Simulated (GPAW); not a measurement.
# IrPt3 (Pm-3m) in GPAW: settings compared

One crystal, IrPt3, is run at these levels: PBEsol, LDA; tasks: band structure, equation of state.

Everything below comes from runs of GPAW 26.7.0. Logs are shortened: lines on timing, memory, paths and dates and some standing lists are left out, and cuts for length are marked. The log counts tension as positive stress, the text compression.

## Step 1: The crystal as given

The structure is cubic, space group Pm-3m (No. 221). The conventional cell has a = 3.951 Å, b = 3.951 Å, c = 3.951 Å, α = 90.00°, β = 90.00°, γ = 90.00°. Around Pt (site symmetry 4/mmm) lie 8 Pt at 2.79 Å and 4 Ir at 2.79 Å. Ir (site symmetry m-3m) is surrounded by 12 Pt at 2.79 Å.

The cell comes from a database or a generator and needn't be the stable form of this composition.

## Step 2: Band structure, PBEsol

run.py reads:

```python
from ase import Atoms
from ase.dft.bandgap import bandgap
from ase.io import write
from ase.units import GPa
from gpaw import GPAW, PW, setup_paths

setup_paths.insert(0, '.')

atoms = Atoms(['Pt', 'Pt', 'Pt', 'Ir'],
              cell=[[3.951253, 0.0, 0.0],
                    [0.0, 3.951253, 0.0],
                    [0.0, 0.0, 3.951253]],
              scaled_positions=[[0.5, 0.5, 0.0],
                                [0.5, 0.0, 0.5],
                                [0.0, 0.5, 0.5],
                                [0.0, 0.0, 0.0]],
              pbc=True)

calc = GPAW(mode=PW(600),
            xc='PBEsol',
            kpts={'size': (7, 7, 7), 'gamma': True},
            occupations={'name': 'fermi-dirac', 'width': 0.05},
            nbands=54,
            convergence={'density': 1e-05, 'energy': 1e-05},
            maxiter=150,
            txt='gpaw.txt')
atoms.calc = calc
energy = atoms.get_potential_energy()
forces = atoms.get_forces()
stress = atoms.get_stress()
calc.write('gs.gpw')
write('result.traj', atoms)
print(f'Energy: {energy:.6f} eV')
print('Forces (eV/A):')
print(forces.round(4))
print('Stress (GPa):', (stress / GPa).round(3))
print('Fermi level:', round(calc.get_fermi_level(), 4), 'eV')
print(f'Gap: {bandgap(calc)[0]:.4f} eV, direct: {bandgap(calc, direct=True)[0]:.4f} eV')

path = atoms.cell.bandpath('GXMGRX,MR', npoints=80, eps=1e-4)
bs_calc = calc.fixed_density(kpts=path, symmetry='off', nbands=74,
                             convergence={'bands': 'CBM+6.0', 'eigenstates': 1e-6}, txt='bands.txt')
bs = bs_calc.band_structure()
bs.write('bs.json')
print(f'Gap on the path: {bandgap(bs_calc)[0]:.4f} eV')
```

Potentials or basis: PAW data sets generated in the run's folder for this functional, pw.

Run with:

```console
gpaw-setup -f PBEsol Ir Pt
OMP_NUM_THREADS=1 python run.py
```

gpaw.txt:

```text
__  _  _
 | _ |_)|_||  |
 |__||  | ||/\| - 26.7.0

Input parameters:
  mode=PW(ecut=600.0),
  convergence={'density': 1e-05, 'energy': 1e-05},
  kpts=MonkhorstPack(size=(7, 7, 7), gamma=True),
  maxiter=150,
  nbands=54,
  occupations=Occupations(name='fermi-dirac', width=0.05),
  xc=XC(name='PBEsol')

Diagonalizing LCAO Hamiltonian
Converting LCAO to pw mode
   .---------.
  /|         |
 * |         |
 |Pt         |
 | |         |
 | .--Pt-----.
 |/    Pt   /
 Ir--------*

Atoms  # Å, Bohr magnetons
|   | symbol |        x |        y |        z |    initial magnetic moments |
|---|--------|----------|----------|----------|-----------------------------|
| 0 |     Pt | 1.975626 | 1.975626 | 0.000000 | ( 0.0000,  0.0000,  0.0000) |
| 1 |     Pt | 1.975626 | 0.000000 | 1.975626 | ( 0.0000,  0.0000,  0.0000) |
| 2 |     Pt | 0.000000 | 1.975626 | 1.975626 | ( 0.0000,  0.0000,  0.0000) |
| 3 |     Ir | 0.000000 | 0.000000 | 0.000000 | ( 0.0000,  0.0000,  0.0000) |

Unit cell  # Å
| periodic |        x |        y |        z |  lengths |    angles |
|----------|----------|----------|----------|----------|-----------|
|      yes | 3.951253 | 0.000000 | 0.000000 | 3.951253 | 90.000000 |
|      yes | 0.000000 | 3.951253 | 0.000000 | 3.951253 | 90.000000 |
|      yes | 0.000000 | 0.000000 | 3.951253 | 3.951253 | 90.000000 |

Number of symmetries: 48
Symmetry operations  # r_c * U_cc + t_c -> r_c
|    | kind |            matrix            |
|----|------|------------------------------|
|  0 |  E   |  1, 0, 0,  0, 1, 0,  0, 0, 1 |
|  1 |  σ   |  1, 0, 0,  0, 1, 0,  0, 0,-1 |
|  2 |  σ   |  1, 0, 0,  0, 0, 1,  0, 1, 0 |
|  3 |  C4  |  1, 0, 0,  0, 0, 1,  0,-1, 0 |
|  4 |  C4  |  1, 0, 0,  0, 0,-1,  0, 1, 0 |
|  5 |  σ   |  1, 0, 0,  0, 0,-1,  0,-1, 0 |
|  6 |  σ   |  1, 0, 0,  0,-1, 0,  0, 0, 1 |
|  7 |  C2  |  1, 0, 0,  0,-1, 0,  0, 0,-1 |
|  8 |  σ   |  0, 1, 0,  1, 0, 0,  0, 0, 1 |
|  9 |  C2  |  0, 1, 0,  1, 0, 0,  0, 0,-1 |
| 10 |  C3  |  0, 1, 0,  0, 0, 1,  1, 0, 0 |
| 11 |  S6  |  0, 1, 0,  0, 0, 1, -1, 0, 0 |
| 12 |  S6  |  0, 1, 0,  0, 0,-1,  1, 0, 0 |
| 13 |  C3  |  0, 1, 0,  0, 0,-1, -1, 0, 0 |
| 14 |  C4  |  0, 1, 0, -1, 0, 0,  0, 0, 1 |
| 15 |  S4  |  0, 1, 0, -1, 0, 0,  0, 0,-1 |
| 16 |  C3  |  0, 0, 1,  1, 0, 0,  0, 1, 0 |
| 17 |  S6  |  0, 0, 1,  1, 0, 0,  0,-1, 0 |
| 18 |  σ   |  0, 0, 1,  0, 1, 0,  1, 0, 0 |
| 19 |  C4  |  0, 0, 1,  0, 1, 0, -1, 0, 0 |
| 20 |  C2  |  0, 0, 1,  0,-1, 0,  1, 0, 0 |
| 21 |  S4  |  0, 0, 1,  0,-1, 0, -1, 0, 0 |
| 22 |  S6  |  0, 0, 1, -1, 0, 0,  0, 1, 0 |
| 23 |  C3  |  0, 0, 1, -1, 0, 0,  0,-1, 0 |
| 24 |  S6  |  0, 0,-1,  1, 0, 0,  0, 1, 0 |
| 25 |  C3  |  0, 0,-1,  1, 0, 0,  0,-1, 0 |
| 26 |  C4  |  0, 0,-1,  0, 1, 0,  1, 0, 0 |
| 27 |  σ   |  0, 0,-1,  0, 1, 0, -1, 0, 0 |
| 28 |  S4  |  0, 0,-1,  0,-1, 0,  1, 0, 0 |
| 29 |  C2  |  0, 0,-1,  0,-1, 0, -1, 0, 0 |
| 30 |  C3  |  0, 0,-1, -1, 0, 0,  0, 1, 0 |
| 31 |  S6  |  0, 0,-1, -1, 0, 0,  0,-1, 0 |
| 32 |  C4  |  0,-1, 0,  1, 0, 0,  0, 0, 1 |
| 33 |  S4  |  0,-1, 0,  1, 0, 0,  0, 0,-1 |
| 34 |  S6  |  0,-1, 0,  0, 0, 1,  1, 0, 0 |
| 35 |  C3  |  0,-1, 0,  0, 0, 1, -1, 0, 0 |
| 36 |  C3  |  0,-1, 0,  0, 0,-1,  1, 0, 0 |
| 37 |  S6  |  0,-1, 0,  0, 0,-1, -1, 0, 0 |
| 38 |  σ   |  0,-1, 0, -1, 0, 0,  0, 0, 1 |
| 39 |  C2  |  0,-1, 0, -1, 0, 0,  0, 0,-1 |
| 40 |  σ   | -1, 0, 0,  0, 1, 0,  0, 0, 1 |
| 41 |  C2  | -1, 0, 0,  0, 1, 0,  0, 0,-1 |
| 42 |  C2  | -1, 0, 0,  0, 0, 1,  0, 1, 0 |
| 43 |  S4  | -1, 0, 0,  0, 0, 1,  0,-1, 0 |
| 44 |  S4  | -1, 0, 0,  0, 0,-1,  0, 1, 0 |
| 45 |  C2  | -1, 0, 0,  0, 0,-1,  0,-1, 0 |
| 46 |  C2  | -1, 0, 0,  0,-1, 0,  0, 0, 1 |
| 47 |  i   | -1, 0, 0,  0,-1, 0,  0, 0,-1 |

BZ-sampling:
  Number of BZ points: 343
  Number of IBZ points: 20

  Monkhorst-Pack size: [7, 7, 7]
  Monkhorst-Pack shift: [0, 0, 0]

K-points  # in reciprocal-cell coordinates
|     |                                coordinates |     weight |
|-----|--------------------------------------------|------------|
|   0 | (  0.00000000,   0.00000000,   0.00000000) | 0.00291545 |
|   1 | (  0.14285714,   0.00000000,   0.00000000) | 0.01749271 |
|   2 | (  0.14285714,   0.14285714,   0.00000000) | 0.03498542 |
|   3 | (  0.14285714,   0.14285714,   0.14285714) | 0.02332362 |
|   4 | (  0.28571429,   0.00000000,   0.00000000) | 0.01749271 |
|   5 | (  0.28571429,   0.14285714,   0.00000000) | 0.06997085 |
|   6 | (  0.28571429,   0.14285714,   0.14285714) | 0.06997085 |
|   7 | (  0.28571429,   0.28571429,   0.00000000) | 0.03498542 |
|   8 | (  0.28571429,   0.28571429,   0.14285714) | 0.06997085 |
|   9 | (  0.28571429,   0.28571429,   0.28571429) | 0.02332362 |
| ... |                                            |            |
|  19 | (  0.42857143,   0.42857143,   0.42857143) | 0.02332362 |

Plane wave coefficients: 2103
Cutoff: 600.0 eV

Spin-components: 1 (collinear spins)
Bands:           54
Projectors:      24
Spin-degeneracy: 2
Datatype:        complex128

Parallelization:
  kpt:    1
  domain: 1
  band:   1

Density:
  Valence electrons: 63.0
  Components: 1
  Grid points: [24 24 24]
  Charge: 0.0  # |e|

Potential:
  Grid points: [24 24 24]

species:
  Pt:
    name:    Platinum
    Z:       78.0
    valence: 16
    core:    62
    charge:  0.0  # [|e|]
    compensation charges:
      type: gauss
      rc: 0.41  # [Å]
      lmax: 2
    cutoffs:
      filter: 2.26  # [Å]
      core: 2.26  # [Å]
    projectors
    | kind |    occ | energy [eV] | rcut [Å] |
    |------|--------|-------------|----------|
    |   6s |  1.000 |      -5.666 |    1.307 |
    |   5p |  6.000 |     -56.073 |    1.371 |
    |   6p |  0.000 |      -0.783 |    1.371 |
    |   5d |  9.000 |      -6.179 |    1.307 |
    |    s |        |      21.545 |    1.307 |
    |    d |        |      21.032 |    1.307 |

    Using partial waves for Pt as LCAO basis

  Ir:
    name:    Iridium
    Z:       77.0
    valence: 15
    core:    62
    charge:  0.0  # [|e|]
    compensation charges:
      type: gauss
      rc: 0.40  # [Å]
      lmax: 2
    cutoffs:
      filter: 2.40  # [Å]
      core: 2.36  # [Å]
    projectors
    | kind |    occ | energy [eV] | rcut [Å] |
    |------|--------|-------------|----------|
    |   6s |  2.000 |      -6.350 |    1.296 |
    |   5p |  6.000 |     -54.763 |    1.328 |
    |   6p |  0.000 |      -1.184 |    1.328 |
    |   5d |  7.000 |      -7.197 |    1.286 |
    |    s |        |      20.861 |    1.296 |
    |    d |        |      20.014 |    1.286 |

    Using partial waves for Ir as LCAO basis

Reference energy: -1985054.654825  # eV

eigensolver:
  PPCG
  Converge bands: occupied
  niter=2

density mixing:
  MSR1-Mixer
  Pratt-step length: 0.05
  Maximum mixing coefficient: 0.75
  Old densities: 10
  SVD Regularization: 0.005
  Good broyden scale: 1.0
  Trust region scale: 1.0
  Backstep threshold: 4.0
  History deletion threshold: 6.0
  Fourier metric: weight=20.0, sigma=0.015

occupation numbers:
  Fermi-Dirac:
    width: 0.0500  # eV

poisson solver:
  ecut: 4800.0  # eV

xc functional:
  name: PBEsol with 2 nearest neighbor stencil

convergence criteria:
[... 6 lines left out ...]
|iter     | |      energy | eigst |  dens |
|---------|-|-------------|-------|-------|
|iter:   1| |  -34.801197 | +0.42 |       |
|iter:   2| |  -33.649673 | -1.71 | -1.08 |
|iter:   3| |  -31.902910 | -1.92 | -1.17 |
|iter:   4| |  -31.827487 | -3.00 | -1.75 |
|iter:   5| |  -31.806482 | -3.38 | -1.98 |
|iter:   6| |  -31.809028 | -3.09 | -2.42 |
|iter:   7| |  -31.807776 | -4.53 | -2.78 |
|iter:   8| |  -31.807758 | -5.38 | -3.40 |
|iter:   9| |  -31.807763c| -6.37 | -4.05 |
|iter:  10| |  -31.807764c| -6.73 | -4.46 |
|iter:  11| |  -31.807764c| -7.66c| -5.44c|

Converged in 11 steps
Energy contributions relative to reference atoms: (reference = -1985054.654825)

Energy contributions:
  Kinetic:         -41.033655
  Coulomb:          32.960055
  Zero:             -1.908603
  External:          0.000000
  Xc:              -21.791673
  Entropy:          -0.067775
  Spinorbit:         0.000000
  ----------------------------
  Free energy:     -31.841652
  Extrapolated:    -31.807764

dipole moment: (-27.837730, -27.837730, -27.837730)  # |e|*Ang

Fermi level: 11.911
Eigenvalues  # (at kpt = [0.000, 0.000, 0.000])
| band index |      eig [eV] | occ [0-2] |
|------------|---------------|-----------|
|          0 |       -41.130 |     2.000 |
|        ... |               |           |
|         17 |         5.495 |     2.000 |
|         18 |         5.495 |     2.000 |
|         19 |         8.273 |     2.000 |
|         20 |         8.273 |     2.000 |
|         21 |         8.273 |     2.000 |
|         22 |        10.369 |     2.000 |
[... 8 lines left out ...]
|         31 |        12.910 |     0.000 |
|         32 |        12.910 |     0.000 |
|        ... |               |           |
|         53 |        34.877 |     0.000 |

No gap
No difference between direct/indirect transitions

Forces  # eV/Ang
|        x |        y |        z |
|----------|----------|----------|
| -0.00000 | -0.00000 |  0.00000 |  # Pt   0
|  0.00000 |  0.00000 | -0.00000 |  # Pt   1
| -0.00000 |  0.00000 |  0.00000 |  # Pt   2
| -0.00000 | -0.00000 | -0.00000 |  # Ir   3

Stress tensor  # eV/Ang^3
|        x |        y |        z |
|----------|----------|----------|
| 0.074223 | 0.000000 | 0.000000 |
| 0.000000 | 0.074223 | 0.000000 |
| 0.000000 | 0.000000 | 0.074223 |

# Writing to gs.gpw (mode='')
```

It took 2.6 min on 1 thread of Arm Neoverse V2, shared host; peak memory 0.48 GiB.

Results:

```
Free energy             : -31.8417 eV
Pressure                : -11.9 GPa
Band gap along the path : none (metal or under the smearing width)
```

Levels at the corners of the path, in eV from the Fermi level:
```
point  band 28  band 29  band 30  band 31  band 32  band 33  band 34  band 35
    Γ     0.30     0.38     0.38     1.00     1.00     1.00     1.75     1.75
    X    -1.69    -1.69    -1.47    -1.01    -0.39     0.30     0.99     6.88
    M    -1.88    -1.83    -1.71    -1.27    -1.27     1.68     1.68     2.16
    Γ     0.30     0.38     0.38     1.00     1.00     1.00     1.75     1.75
    R    -0.45    -0.13    -0.13    -0.13     0.38     0.38     0.38     0.43
    X    -1.69    -1.69    -1.47    -1.01    -0.39     0.30     0.99     6.88
    M    -1.88    -1.83    -1.71    -1.27    -1.27     1.68     1.68     2.16
    R    -0.45    -0.13    -0.13    -0.13     0.38     0.38     0.38     0.43
```

Caveat: spin-orbit coupling is left out, which moves the levels of the heavy elements.

## Step 3: Band structure, LDA

Changes to run.py since step 2:

```diff
@@ -4,5 +4,3 @@
 from ase.units import GPa
-from gpaw import GPAW, PW, setup_paths
-
-setup_paths.insert(0, '.')
+from gpaw import GPAW, PW
 
@@ -19,3 +17,3 @@
 calc = GPAW(mode=PW(600),
-            xc='PBEsol',
+            xc='LDA',
             kpts={'size': (7, 7, 7), 'gamma': True},
```

Potentials or basis: the program's PAW data sets (release 1.2.1) made for this functional, pw.

Run with:

```console
OMP_NUM_THREADS=1 python run.py
```

It took 2.5 min on 1 thread of Arm Neoverse V2, shared host; peak memory 0.47 GiB.

Results (log left out):

| Property | Result |
| --- | --- |
| Free energy | -34.0909 eV |
| Pressure | -17.6 GPa |
| Band gap along the path | none (metal or under the smearing width) |

Levels at the corners of the path, in eV from the Fermi level:
| point | band 28 | band 29 | band 30 | band 31 | band 32 | band 33 | band 34 | band 35 |
| --- | --- | --- | --- | --- | --- | --- | --- | --- |
| Γ | 0.30 | 0.39 | 0.39 | 0.99 | 0.99 | 0.99 | 1.78 | 1.78 |
| X | -1.70 | -1.70 | -1.47 | -1.01 | -0.39 | 0.30 | 0.99 | 6.80 |
| M | -1.89 | -1.83 | -1.71 | -1.28 | -1.28 | 1.67 | 1.67 | 2.15 |
| Γ | 0.30 | 0.39 | 0.39 | 0.99 | 0.99 | 0.99 | 1.78 | 1.78 |
| R | -0.41 | -0.13 | -0.13 | -0.13 | 0.38 | 0.38 | 0.38 | 0.43 |
| X | -1.70 | -1.70 | -1.47 | -1.01 | -0.39 | 0.30 | 0.99 | 6.80 |
| M | -1.89 | -1.83 | -1.71 | -1.28 | -1.28 | 1.67 | 1.67 | 2.15 |
| R | -0.41 | -0.13 | -0.13 | -0.13 | 0.38 | 0.38 | 0.38 | 0.43 |

Caveat: spin-orbit coupling is left out, which moves the levels of the heavy elements.

## Step 4: Equation of state, LDA

run.py reads:

```python
from ase import Atoms
from ase.eos import EquationOfState
from ase.io import Trajectory
from ase.units import GPa
from gpaw import GPAW, PW

atoms = Atoms(['Pt', 'Pt', 'Pt', 'Ir'],
              cell=[[3.951253, 0.0, 0.0],
                    [0.0, 3.951253, 0.0],
                    [0.0, 0.0, 3.951253]],
              scaled_positions=[[0.5, 0.5, 0.0],
                                [0.5, 0.0, 0.5],
                                [0.0, 0.5, 0.5],
                                [0.0, 0.0, 0.0]],
              pbc=True)

traj = Trajectory('eos.traj', 'w')
volumes, energies = [], []
for x in [0.94, 0.96, 0.98, 1.0, 1.02, 1.04, 1.06]:
    a = atoms.copy()
    a.set_cell(atoms.cell * x**(1 / 3), scale_atoms=True)
    calc = GPAW(mode=PW(600),
                xc='LDA',
                kpts={'size': (7, 7, 7), 'gamma': True},
                occupations={'name': 'fermi-dirac', 'width': 0.05},
                nbands=54,
                convergence={'density': 1e-05, 'energy': 1e-05},
                maxiter=150,
                txt=f'eos-{x:.2f}.txt')
    a.calc = calc
    energies.append(a.get_potential_energy(force_consistent=True))
    volumes.append(a.get_volume())
    p = -a.get_stress()[:3].mean() / GPa
    calc.write(f'eos-{x:.2f}.gpw')
    traj.write(a)
    print(f'{x:.2f} {volumes[-1]:10.4f} A^3 {energies[-1]:14.6f} eV {p:9.3f} GPa', flush=True)

v0, e0, B = EquationOfState(volumes, energies, eos='birchmurnaghan').fit()
print(f'V0 = {v0:.4f} A^3, E0 = {e0:.6f} eV, B0 = {B / GPa:.2f} GPa')
```

Run with:

```console
OMP_NUM_THREADS=1 python run.py
```

Run time: 5 min. Hardware: 1 thread of Arm Neoverse V2, shared host; peak memory 0.37 GiB.

It converged, with:

| Item | Value |
| --- | --- |
| Equilibrium volume | 14.47 Å³/atom (rough: see the caveat) |
| Bulk modulus | 326 GPa (rough) |

Energy against volume, from the lowest point:
| volume (Å³/atom) | energy (meV/atom) |
| --- | --- |
| 14.497 | 0.00 |
| 14.805 | 7.42 |
| 15.114 | 26.42 |
| 15.422 | 55.54 |
| 15.731 | 93.50 |
| 16.039 | 139.17 |
| 16.347 | 191.51 |

Caveat: the minimum lies near or beyond the end of the volumes run. The run has no spin-orbit coupling, so splittings on Ir, Pt are missing.

## Step 5: The reference run

An earlier run on the cell as given: functional PBEsol; potentials or basis PAW data sets generated in the run's folder for this functional; cutoff 600 eV; basis pw; k mesh 7 × 7 × 7; occupations fermi-dirac, width 0.05 eV; no spin polarisation.

- Pressure: -11.9 GPa
- Band gap on the k mesh: none (metal or under the smearing width)

## Step 6: The runs side by side

| task | level | potentials or basis | band path | band points | pressure (GPa) |
| --- | --- | --- | --- | --- | --- |
| band structure | PBEsol | PAW data sets generated in the run's folder for this functional, pw | GXMGRX,MR | 80 | -11.9 |
| band structure | LDA | the program's PAW data sets (release 1.2.1) made for this functional, pw | GXMGRX,MR | 80 | -17.6 |
| equation of state | LDA | the program's PAW data sets (release 1.2.1) made for this functional, pw | - | - | - |
| single point | PBEsol | PAW data sets generated in the run's folder for this functional, pw | - | - | -11.9 |

Alike in all rows: no spin polarisation; cell as given; k mesh 7 × 7 × 7; cutoff (eV) 600; smearing fermi-dirac 0.05 eV.

Caveats: spin-orbit coupling is left out, which moves the levels of the heavy elements (some runs); the minimum lies near or beyond the end of the volumes run (some runs).

Absolute energies hang on the potentials; compare differences alone.
